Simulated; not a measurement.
**C₉H₂₀: a spread of methods and bases**

How do the results and run time of C₉H₂₀ respond when the settings are drawn wide?

Program: an electronic-structure code, Gaussian basis. Level of theory: the settings change from run to run. These are calculated values, not measurements.

**1. The geometry**

The geometry comes from an earlier relaxation with PBE0-D4 in a triple-zeta def2 set; it is a stationary point, not always the lowest conformer.

SMILES `CCC(C(C)C)C(C)C`, 29 atoms, charge 0, spin multiplicity 1.

Atoms are counted from 1 here; the program's logs count them from 0.

Bond lengths: C1–C2 1.520 Å, C1–H10 1.094 Å, C1–H11 1.093 Å, C1–H12 1.093 Å, C2–C3 1.541 Å, C2–H13 1.093 Å, C2–H14 1.095 Å, C3–C4 1.538 Å, C3–C7 1.539 Å, C3–H15 1.101 Å, C4–C5 1.523 Å, C4–C6 1.524 Å, C4–H16 1.098 Å, C5–H17 1.091 Å, C5–H18 1.093 Å, C5–H19 1.095 Å, C6–H20 1.095 Å, C6–H21 1.093 Å and more. Angles: C2–C1–H10 110.8°, C2–C1–H11 111.6°, C2–C1–H12 111.4°, H10–C1–H11 107.7°, H10–C1–H12 107.3°, H11–C1–H12 107.8°, C1–C2–C3 113.8°, C1–C2–H13 108.5°, C1–C2–H14 109.5°, C3–C2–H13 110.0°, C3–C2–H14 109.7°, H13–C2–H14 105.0°, C2–C3–C4 111.3°, C2–C3–C7 112.3°, C2–C3–H15 107.5°, C4–C3–C7 113.5°, C4–C3–H15 106.0°, C7–C3–H15 105.6° and more.

**2. CCSD/cc-pVTZ-DK**

This run has correlated electrons set to all.

The input, in.yaml:

```yaml
crystal:
  periodic: [false, false, false]
  atoms:
    - {symbol: C, position_ang: [1.272124, -0.137619, -2.364313]}
    - {symbol: C, position_ang: [0.352938, -0.736896, -1.312476]}
    - {symbol: C, position_ang: [0.150548, 0.162728, -0.077213]}
    - {symbol: C, position_ang: [-1.286268, 0.708713, -0.011962]}
    - {symbol: C, position_ang: [-1.561701, 1.524385, 1.244399]}
    - {symbol: C, position_ang: [-1.602559, 1.556614, -1.238536]}
    - {symbol: C, position_ang: [0.608994, -0.518635, 1.224316]}
    - {symbol: C, position_ang: [2.093808, -0.856362, 1.185445]}
    - {symbol: C, position_ang: [-0.217328, -1.745817, 1.584395]}
    - {symbol: H, position_ang: [2.269668, 0.040119, -1.952952]}
    - {symbol: H, position_ang: [1.381277, -0.799318, -3.227559]}
    - {symbol: H, position_ang: [0.892893, 0.822169, -2.724718]}
    - {symbol: H, position_ang: [0.760053, -1.704632, -1.007330]}
    - {symbol: H, position_ang: [-0.617533, -0.966422, -1.764090]}
    - {symbol: H, position_ang: [0.803200, 1.040751, -0.197337]}
    - {symbol: H, position_ang: [-1.969988, -0.150892, -0.016248]}
    - {symbol: H, position_ang: [-1.519874, 0.923538, 2.154384]}
    - {symbol: H, position_ang: [-2.555958, 1.975950, 1.195990]}
    - {symbol: H, position_ang: [-0.835958, 2.338284, 1.346428]}
    - {symbol: H, position_ang: [-0.956529, 2.440195, -1.270634]}
    - {symbol: H, position_ang: [-2.638121, 1.905196, -1.213422]}
    - {symbol: H, position_ang: [-1.462605, 1.008320, -2.171957]}
    - {symbol: H, position_ang: [0.480099, 0.213248, 2.028845]}
    - {symbol: H, position_ang: [2.321964, -1.614712, 0.431269]}
    - {symbol: H, position_ang: [2.426275, -1.249224, 2.149856]}
    - {symbol: H, position_ang: [2.694791, 0.028835, 0.959499]}
    - {symbol: H, position_ang: [-0.136449, -2.522776, 0.818819]}
    - {symbol: H, position_ang: [-1.276685, -1.505848, 1.701177]}
    - {symbol: H, position_ang: [0.128945, -2.179901, 2.525916]}
basis:
  gaussian: {orbitals: cc-pVTZ-DK}
hamiltonian: {xc: {name: HF}}
correlation: {method: ccsd, electrons: all}
```

Command:

```bash
$ dft run in.yaml --threads 5 --pin off --events-out ev --progress --plain --max-ram 66560MiB --backend cuda --devices 0, --max-vram 37GiB
```

Standard output:

```text
Functional definition: HF
  name "HF"
  cite "Fock, Z. Phys. 61, 126 (1930) doi:10.1007/BF01340294"
  parent pbe
  exchange = exact_x
  correlation = 0
3062 factors; integrals over basis functions are off by at most 1.0e-3 eV
mean field evaluation 1: about -9589.3621 eV, gradient 5.2e1 eV
mean field evaluation 2: about -9589.8194 eV, gradient 5.2e1 eV
mean field evaluation 4: about -9597.5306 eV, gradient 6.0e0 eV
mean field evaluation 8: about -9597.6526 eV, gradient 3.1e-1 eV
mean field evaluation 16: about -9589.3614 eV, gradient 5.2e1 eV
mean field -9597.65296994 eV, -352.7072411224 hartree, gradient 2.2e-6 eV, S^2 0.000000; 0 other end points of the search recorded, 0 dependent functions left out
reference -9597.65296994 eV, -352.7072411224 hartree; 37, 37 occupied and 513, 513 virtual orbitals, 3062 factors
second order -47.79096893 eV of doubles, -0.00000000 eV of singles
cycle   1  -49.31963842 eV  change    -1.5e0 eV  update   1.2e-1
cycle   2  -50.39776094 eV  change    -1.1e0 eV  update   3.4e-2
cycle   3  -50.55094566 eV  change   -1.5e-1 eV  update   1.3e-2
cycle   4  -50.54487549 eV  change    6.1e-3 eV  update   2.8e-3
cycle   5  -50.54556744 eV  change   -6.9e-4 eV  update   9.2e-4
cycle   6  -50.54613338 eV  change   -5.7e-4 eV  update   2.1e-4
cycle   7  -50.54609994 eV  change    3.3e-5 eV  update   6.3e-5
Total energy: -9648.19906988 eV, -354.5647760339 hartree
Relativity: scalar
```

Wall time 87 s (1 × H100 (card shared with other runs) with 5 threads of AMD EPYC 7R13, shared host); peak host memory 3.1 GiB.

T1 0.008.

**3. B2PLYP/def2-mTZVP**

Set apart from the defaults: coordinates scaled by 1.05, a grid of angular degree 47, a point charge of -1.00 e beside it.

The input, in.yaml:

```yaml
crystal:
  periodic: [false, false, false]
  atoms:
    - {symbol: C, position_ang: [1.335730, -0.144500, -2.482529]}
    - {symbol: C, position_ang: [0.370585, -0.773741, -1.378100]}
    - {symbol: C, position_ang: [0.158075, 0.170864, -0.081074]}
    - {symbol: C, position_ang: [-1.350582, 0.744149, -0.012560]}
    - {symbol: C, position_ang: [-1.639786, 1.600604, 1.306619]}
    - {symbol: C, position_ang: [-1.682687, 1.634445, -1.300463]}
    - {symbol: C, position_ang: [0.639444, -0.544567, 1.285532]}
    - {symbol: C, position_ang: [2.198498, -0.899180, 1.244718]}
    - {symbol: C, position_ang: [-0.228194, -1.833108, 1.663615]}
    - {symbol: H, position_ang: [2.383151, 0.042125, -2.050600]}
    - {symbol: H, position_ang: [1.450341, -0.839284, -3.388937]}
    - {symbol: H, position_ang: [0.937538, 0.863277, -2.860954]}
    - {symbol: H, position_ang: [0.798056, -1.789863, -1.057696]}
    - {symbol: H, position_ang: [-0.648410, -1.014743, -1.852295]}
    - {symbol: H, position_ang: [0.843360, 1.092789, -0.207204]}
    - {symbol: H, position_ang: [-2.068487, -0.158436, -0.017061]}
    - {symbol: H, position_ang: [-1.595867, 0.969715, 2.262103]}
    - {symbol: H, position_ang: [-2.683756, 2.074748, 1.255790]}
    - {symbol: H, position_ang: [-0.877756, 2.455198, 1.413749]}
    - {symbol: H, position_ang: [-1.004356, 2.562205, -1.334166]}
    - {symbol: H, position_ang: [-2.770027, 2.000456, -1.274094]}
    - {symbol: H, position_ang: [-1.535735, 1.058736, -2.280555]}
    - {symbol: H, position_ang: [0.504104, 0.223910, 2.130288]}
    - {symbol: H, position_ang: [2.438062, -1.695447, 0.452832]}
    - {symbol: H, position_ang: [2.547589, -1.311685, 2.257349]}
    - {symbol: H, position_ang: [2.829530, 0.030277, 1.007474]}
    - {symbol: H, position_ang: [-0.143271, -2.648915, 0.859760]}
    - {symbol: H, position_ang: [-1.340519, -1.581140, 1.786236]}
    - {symbol: H, position_ang: [0.135393, -2.288896, 2.652212]}
basis:
  gaussian: {orbitals: def2-mTZVP, final_grid: {core_spheres: 20, valence_spheres: 16, degree: 47}, point_charges: [{charge: -1.00, position_ang: [5.983, -0.083, 0.008]}]}
hamiltonian: {xc: {name: B2PLYP}}
output: {forces: true}
```

Command:

```bash
$ dft run in.yaml --threads 5 --pin off --events-out ev --progress --plain --max-ram 66560MiB --backend cpu
```

Standard output:

```text
Functional definition: B2PLYP
  name "B2PLYP"
  cite "Grimme, J. Chem. Phys. 124, 034108 (2006) doi:10.1063/1.2148954"
  cite "Becke, Phys. Rev. A 38, 3098 (1988) doi:10.1103/PhysRevA.38.3098"
  cite "Lee, Yang & Parr, Phys. Rev. B 37, 785 (1988) doi:10.1103/PhysRevB.37.785"
  parameter a = 0.53
  parameter c = 0.27
  exchange = (1 - a)*b88_x + a*exact_x
  correlation = (1 - c)*lyp_c + c*(mp2_os + mp2_ss)
2309 factors; integrals over basis functions are off by at most 1.1e-3 eV
mean field evaluation 1: about -9625.4332 eV, gradient 6.8e1 eV
mean field evaluation 2: about -9625.4129 eV, gradient 6.8e1 eV
mean field evaluation 4: about -9637.1227 eV, gradient 4.9e0 eV
mean field evaluation 8: about -9637.1877 eV, gradient 3.6e-1 eV
mean field evaluation 16: about -9637.1880 eV, gradient 2.2e-5 eV
mean field -9637.18800974 eV, -354.1601270371 hartree, gradient 5.7e-6 eV, S^2 0.000000; 0 other end points of the search recorded, 0 dependent functions left out
9 core orbitals not correlated: weight in the atoms' cores, before any rotation towards them, 1.000 or more for the frozen orbitals, at most 0.000 for the correlated occupied ones
reference -9637.18825630 eV, -354.1601360983 hartree; 28, 28 occupied and 194, 194 virtual orbitals, 2309 factors
second order -42.73211881 eV of doubles, -0.00000000 eV of singles
the calculation of the forces begins
Total energy: -9648.72592838 eV, -354.5841377266 hartree
Atom 0 at     1.335730    -0.144500    -2.482529 Å, force     0.228585     0.173866     0.055205 eV/Å
Atom 1 at     0.370585    -0.773741    -1.378100 Å, force    -0.090445    -0.277268    -0.086160 eV/Å
Atom 2 at     0.158075     0.170864    -0.081074 Å, force     0.240080     0.297948    -0.041332 eV/Å
Atom 3 at    -1.350582     0.744149    -0.012560 Å, force    -0.129894    -0.182741    -0.063981 eV/Å
Atom 4 at    -1.639786     1.600604     1.306619 Å, force     0.011003     0.146668     0.060720 eV/Å
Atom 5 at    -1.682687     1.634445    -1.300463 Å, force     0.025305     0.142962    -0.058104 eV/Å
Atom 6 at     0.639444    -0.544567     1.285532 Å, force     0.099087     0.028409     0.222257 eV/Å
Atom 7 at     2.198498    -0.899180     1.244718 Å, force     0.086563     0.063001    -0.131003 eV/Å
Atom 8 at    -0.228194    -1.833108     1.663615 Å, force    -0.080531    -0.095530    -0.039226 eV/Å
Atom 9 at     2.383151     0.042125    -2.050600 Å, force    -1.563541    -0.327222    -0.596276 eV/Å
Atom 10 at     1.450341    -0.839284    -3.388937 Å, force    -0.213901     0.941645     1.326866 eV/Å
Atom 11 at     0.937538     0.863277    -2.860954 Å, force     0.501698    -1.452262     0.559556 eV/Å
Atom 12 at     0.798056    -1.789863    -1.057696 Å, force    -0.557017     1.539829    -0.440467 eV/Å
Atom 13 at    -0.648410    -1.014743    -1.852295 Å, force     1.386249     0.386569     0.659722 eV/Å
Atom 14 at     0.843360     1.092789    -0.207204 Å, force    -0.955748    -1.345433     0.186298 eV/Å
Atom 15 at    -2.068487    -0.158436    -0.017061 Å, force     0.994695     1.300477     0.004078 eV/Å
Atom 16 at    -1.595867     0.969715     2.262103 Å, force    -0.043320     0.874592    -1.446282 eV/Å
Atom 17 at    -2.683756     2.074748     1.255790 Å, force     1.452590    -0.682825     0.025907 eV/Å
Atom 18 at    -0.877756     2.455198     1.413749 Å, force    -1.073667    -1.264291    -0.184709 eV/Å
Atom 19 at    -1.004356     2.562205    -1.334166 Å, force    -0.957604    -1.358778     0.077925 eV/Å
Atom 20 at    -2.770027     2.000456    -1.274094 Å, force     1.513776    -0.533502     0.005714 eV/Å
Atom 21 at    -1.535735     1.058736    -2.280555 Å, force    -0.185191     0.797505     1.477078 eV/Å
Atom 22 at     0.504104     0.223910     2.130288 Å, force     0.165760    -1.097884    -1.198499 eV/Å
Atom 23 at     2.438062    -1.695447     0.452832 Å, force    -0.335632     1.225509     1.176910 eV/Å
Atom 24 at     2.547589    -1.311685     2.257349 Å, force    -0.557502     0.618534    -1.443898 eV/Å
Atom 25 at     2.829530     0.030277     1.007474 Å, force    -0.848311    -1.493397     0.328857 eV/Å
Atom 26 at    -0.143271    -2.648915     0.859760 Å, force    -0.089979     1.201987     1.144536 eV/Å
Atom 27 at    -1.340519    -1.581140     1.786236 Å, force     1.555338    -0.334315    -0.171457 eV/Å
Atom 28 at     0.135393    -2.288896     2.652212 Å, force    -0.470537     0.695134    -1.415195 eV/Å
Dipole moment:     0.457264     0.007383     0.007817 e Å
```

Run time: 35 s. Hardware: 5 threads of AMD EPYC 7R13, shared host; peak memory 1 GiB.

Largest force 1.749 eV/Å, dipole 2.20 D.

**4. HF/ANO-RCC-VTZP**

This run has finite nuclei, the search for lower states set to full.

The input, in.yaml:

```yaml
crystal:
  periodic: [false, false, false]
  atoms:
    - {symbol: C, position_ang: [1.272124, -0.137619, -2.364313]}
    - {symbol: C, position_ang: [0.352938, -0.736896, -1.312476]}
    - {symbol: C, position_ang: [0.150548, 0.162728, -0.077213]}
    - {symbol: C, position_ang: [-1.286268, 0.708713, -0.011962]}
    - {symbol: C, position_ang: [-1.561701, 1.524385, 1.244399]}
    - {symbol: C, position_ang: [-1.602559, 1.556614, -1.238536]}
    - {symbol: C, position_ang: [0.608994, -0.518635, 1.224316]}
    - {symbol: C, position_ang: [2.093808, -0.856362, 1.185445]}
    - {symbol: C, position_ang: [-0.217328, -1.745817, 1.584395]}
    - {symbol: H, position_ang: [2.269668, 0.040119, -1.952952]}
    - {symbol: H, position_ang: [1.381277, -0.799318, -3.227559]}
    - {symbol: H, position_ang: [0.892893, 0.822169, -2.724718]}
    - {symbol: H, position_ang: [0.760053, -1.704632, -1.007330]}
    - {symbol: H, position_ang: [-0.617533, -0.966422, -1.764090]}
    - {symbol: H, position_ang: [0.803200, 1.040751, -0.197337]}
    - {symbol: H, position_ang: [-1.969988, -0.150892, -0.016248]}
    - {symbol: H, position_ang: [-1.519874, 0.923538, 2.154384]}
    - {symbol: H, position_ang: [-2.555958, 1.975950, 1.195990]}
    - {symbol: H, position_ang: [-0.835958, 2.338284, 1.346428]}
    - {symbol: H, position_ang: [-0.956529, 2.440195, -1.270634]}
    - {symbol: H, position_ang: [-2.638121, 1.905196, -1.213422]}
    - {symbol: H, position_ang: [-1.462605, 1.008320, -2.171957]}
    - {symbol: H, position_ang: [0.480099, 0.213248, 2.028845]}
    - {symbol: H, position_ang: [2.321964, -1.614712, 0.431269]}
    - {symbol: H, position_ang: [2.426275, -1.249224, 2.149856]}
    - {symbol: H, position_ang: [2.694791, 0.028835, 0.959499]}
    - {symbol: H, position_ang: [-0.136449, -2.522776, 0.818819]}
    - {symbol: H, position_ang: [-1.276685, -1.505848, 1.701177]}
    - {symbol: H, position_ang: [0.128945, -2.179901, 2.525916]}
basis:
  gaussian: {orbitals: ANO-RCC-VTZP, nuclear_model: gaussian}
hamiltonian: {xc: {name: HF}}
scf: {lower_state_search: full}
output: {forces: true}
```

Command:

```bash
$ dft run in.yaml --threads 5 --pin off --events-out ev --progress --plain --max-ram 66560MiB --backend cuda --devices 0, --max-vram 37GiB
```

Standard output, cut to the lines that bear on the results:

```text
Functional definition: HF
  name "HF"
  cite "Fock, Z. Phys. 61, 126 (1930) doi:10.1007/BF01340294"
  parent pbe
[...]
3879 factors; their error is unknown
[...]
mean field -9598.21031810 eV, -352.7277232896 hartree, gradient 1.1e-5 eV, S^2 0.000000; 0 other end points of the search recorded, 0 dependent functions left out
[...]
reference -9598.21031810 eV, -352.7277232896 hartree; 37, 37 occupied and 513, 513 virtual orbitals, 3879 factors
Total energy: -9598.21031810 eV, -352.7277232896 hartree
Relativity: scalar
Atom 0 at     1.272124    -0.137619    -2.364313 Å, force     0.295165     0.205758    -0.351290 eV/Å
Atom 1 at     0.352938    -0.736896    -1.312476 Å, force    -0.235500    -0.622818    -0.099246 eV/Å
Atom 2 at     0.150548     0.162728    -0.077213 Å, force     0.300631     0.421022    -0.019413 eV/Å
[...]
Atom 19 at    -0.956529     2.440195    -1.270634 Å, force    -0.207161    -0.240131    -0.014340 eV/Å
Atom 20 at    -2.638121     1.905196    -1.213422 Å, force     0.302443    -0.099747    -0.017521 eV/Å
Atom 21 at    -1.462605     1.008320    -2.171957 Å, force    -0.088277     0.227021     0.311694 eV/Å
Atom 22 at     0.480099     0.213248     2.028845 Å, force     0.105144    -0.311214    -0.270510 eV/Å
Atom 23 at     2.321964    -1.614712     0.431269 Å, force    -0.021625     0.246688     0.279189 eV/Å
Atom 24 at     2.426275    -1.249224     2.149856 Å, force    -0.084457     0.128743    -0.273648 eV/Å
Atom 25 at     2.694791     0.028835     0.959499 Å, force    -0.160675    -0.267071     0.085272 eV/Å
Atom 26 at    -0.136449    -2.522776     0.818819 Å, force    -0.051348     0.216589     0.280424 eV/Å
Atom 27 at    -1.276685    -1.505848     1.701177 Å, force     0.352862    -0.114400    -0.009743 eV/Å
Atom 28 at     0.128945    -2.179901     2.525916 Å, force    -0.111899     0.120811    -0.261700 eV/Å
Dipole moment:    -0.017820    -0.006728     0.018838 e Å
```

Wall time 20 s (1 × H100 (card shared with other runs) with 5 threads of AMD EPYC 7R13, shared host); peak host memory 2.1 GiB.

Largest force 0.673 eV/Å, dipole 0.13 D.

**5. revPBE0/def2-SVP**

Set apart from the defaults: a point charge of 2.00 e beside it.

Changes to in.yaml since step 4:

```diff
@@ -33,5 +33,3 @@
 basis:
-  gaussian: {orbitals: ANO-RCC-VTZP, nuclear_model: gaussian}
-hamiltonian: {xc: {name: HF}}
-scf: {lower_state_search: full}
-output: {forces: true}
+  gaussian: {orbitals: def2-SVP, point_charges: [{charge: 2.00, position_ang: [5.676, 0.051, 0.033]}]}
+hamiltonian: {xc: {name: revPBE0}}
```

Command:

```bash
$ dft run in.yaml --threads 5 --pin off --events-out ev --progress --plain --max-ram 66560MiB --backend cpu
```

Standard output:

```text
Functional definition: revPBE0
  name "revPBE0"
  cite "Zhang & Yang, Phys. Rev. Lett. 80, 890 (1998) doi:10.1103/PhysRevLett.80.890"
  cite "Adamo & Barone, J. Chem. Phys. 110, 6158 (1999) doi:10.1063/1.478522"
  cite "Perdew, Burke & Ernzerhof, Phys. Rev. Lett. 77, 3865 (1996) doi:10.1103/PhysRevLett.77.3865"
  parameter a = 0.25
  parameter kappa = 1.245
  parameter beta = 0.06672455060314922
  exchange = (1 - a)*pbe_x(kappa = kappa, mu = beta*pi^2/3) + a*exact_x
  correlation = pbe_c(beta = beta)
2582 factors; their error is unknown
mean field evaluation 1: about -9635.4370 eV, gradient 7.6e1 eV
mean field evaluation 2: about -9630.9860 eV, gradient 8.6e1 eV
mean field evaluation 4: about -9650.2209 eV, gradient 3.3e0 eV
mean field evaluation 8: about -9650.2376 eV, gradient 1.5e-1 eV
mean field evaluation 16: about -9650.1897 eV, gradient 2.4e-4 eV
mean field -9650.18971272 eV, -354.6379308091 hartree, gradient 6.4e-5 eV, S^2 0.000000; 0 other end points of the search recorded, 0 dependent functions left out
reference -9650.18975990 eV, -354.6379325429 hartree; 37, 37 occupied and 189, 189 virtual orbitals, 2582 factors
Total energy: -9650.18975990 eV, -354.6379325429 hartree
```

Run time: 6 s. Hardware: 5 threads of AMD EPYC 7R13, shared host; peak memory 0.68 GiB.

**6. wB97X-V/cc-pVTZ-DK**

Set apart from the defaults: multiplicity 3.

Changes to in.yaml since step 5:

```diff
@@ -33,3 +33,5 @@
 basis:
-  gaussian: {orbitals: def2-SVP, point_charges: [{charge: 2.00, position_ang: [5.676, 0.051, 0.033]}]}
-hamiltonian: {xc: {name: revPBE0}}
+  gaussian: {orbitals: cc-pVTZ-DK}
+magnetization: {spin_polarized: true, initial_magnetization: 2}
+hamiltonian: {xc: {name: wB97X-V}}
+output: {forces: true}
```

Command:

```bash
$ dft run in.yaml --threads 5 --pin off --events-out ev --progress --plain --max-ram 66560MiB --backend cuda --devices 0, --max-vram 37GiB
```

Standard output, cut to the lines that bear on the results:

```text
Functional definition: wB97X-V
  name "wB97X-V"
  cite "Mardirossian & Head-Gordon, Phys. Chem. Chem. Phys. 16, 9904 (2014) doi:10.1039/C3CP54374A"
  cite "Becke, J. Chem. Phys. 107, 8554 (1997) doi:10.1063/1.475007"
  cite "Vydrov & Van Voorhis, J. Chem. Phys. 133, 244103 (2010) doi:10.1063/1.3521275"
[...]
      + integral(e_c_pw_opposite_spin*poly(b97_u_opposite, cos0, cos1)) + vv10(b, c)
2685 factors; their error is unknown
761 factors; integrals over basis functions are off by at most 7.3e-6 eV
[...]
mean field -9655.76980903 eV, -354.8429955661 hartree, gradient 1.3e-6 eV, S^2 2.004380; 6 other end points of the search recorded, 0 dependent functions left out
[...]
reference -9655.76980864 eV, -354.8429955518 hartree; 38, 36 occupied and 512, 514 virtual orbitals, 2685 factors
Total energy: -9655.76980864 eV, -354.8429955518 hartree
Relativity: scalar
[...]
Atom 19 at    -0.956529     2.440195    -1.270634 Å, force    -0.016341    -0.009466     0.011918 eV/Å
Atom 20 at    -2.638121     1.905196    -1.213422 Å, force     0.017942    -0.060739     0.104545 eV/Å
Atom 21 at    -1.462605     1.008320    -2.171957 Å, force     0.002567    -0.097534    -0.053733 eV/Å
Atom 22 at     0.480099     0.213248     2.028845 Å, force    -0.449570     2.929645     1.585956 eV/Å
Atom 23 at     2.321964    -1.614712     0.431269 Å, force    -0.037366    -0.243844     0.071483 eV/Å
Atom 24 at     2.426275    -1.249224     2.149856 Å, force    -0.083259    -0.072077     0.361600 eV/Å
Atom 25 at     2.694791     0.028835     0.959499 Å, force    -0.008297     0.342693     0.092385 eV/Å
Atom 26 at    -0.136449    -2.522776     0.818819 Å, force     0.122736    -0.138022     0.049875 eV/Å
Atom 27 at    -1.276685    -1.505848     1.701177 Å, force    -0.118750     0.106070     0.072929 eV/Å
Atom 28 at     0.128945    -2.179901     2.525916 Å, force     0.256962     0.047264     0.288442 eV/Å
Dipole moment:    -0.256804    -0.473820    -1.063721 e Å
```

Wall time 61 s (1 × H100 (card shared with other runs) with 5 threads of AMD EPYC 7R13, shared host); peak host memory 1.6 GiB.

Largest force 7.164 eV/Å, dipole 5.73 D, ⟨S²⟩ 2.004.

**7. B97/aug-cc-pVDZ**

Options: a grid of angular degree 23, high accuracy, the search for lower states set to light.

Changes to in.yaml since step 6:

```diff
@@ -33,5 +33,5 @@
 basis:
-  gaussian: {orbitals: cc-pVTZ-DK}
-magnetization: {spin_polarized: true, initial_magnetization: 2}
-hamiltonian: {xc: {name: wB97X-V}}
-output: {forces: true}
+  gaussian: {orbitals: aug-cc-pVDZ, final_grid: {core_spheres: 8, valence_spheres: 7, degree: 23}}
+hamiltonian: {xc: {name: B97}}
+accuracy: high
+scf: {lower_state_search: light}
```

The command is unchanged.

Standard output, cut to the lines that bear on the results:

```text
Functional definition: B97
  name "B97"
  cite "Becke, J. Chem. Phys. 107, 8554 (1997) doi:10.1063/1.475007"
[...]
      + integral(e_c_pw_opposite_spin*poly(b97_u_opposite, cos0, cos1, cos2))
7414 factors; integrals over basis functions are off by at most 3.4e-9 eV
[...]
mean field -9657.78708190 eV, -354.9171289768 hartree, gradient 7.9e-8 eV, S^2 0.000000; 0 other end points of the search recorded, 0 dependent functions left out
reference -9657.78709207 eV, -354.9171293503 hartree; 37, 37 occupied and 350, 350 virtual orbitals, 7414 factors
Total energy: -9657.78709207 eV, -354.9171293503 hartree
```

Run time: 21 s. Hardware: 1 × H100 (card shared with other runs) with 5 threads of AMD EPYC 7R13, shared host; peak host memory 1.7 GiB.

(Continued in part 2 of 2.)
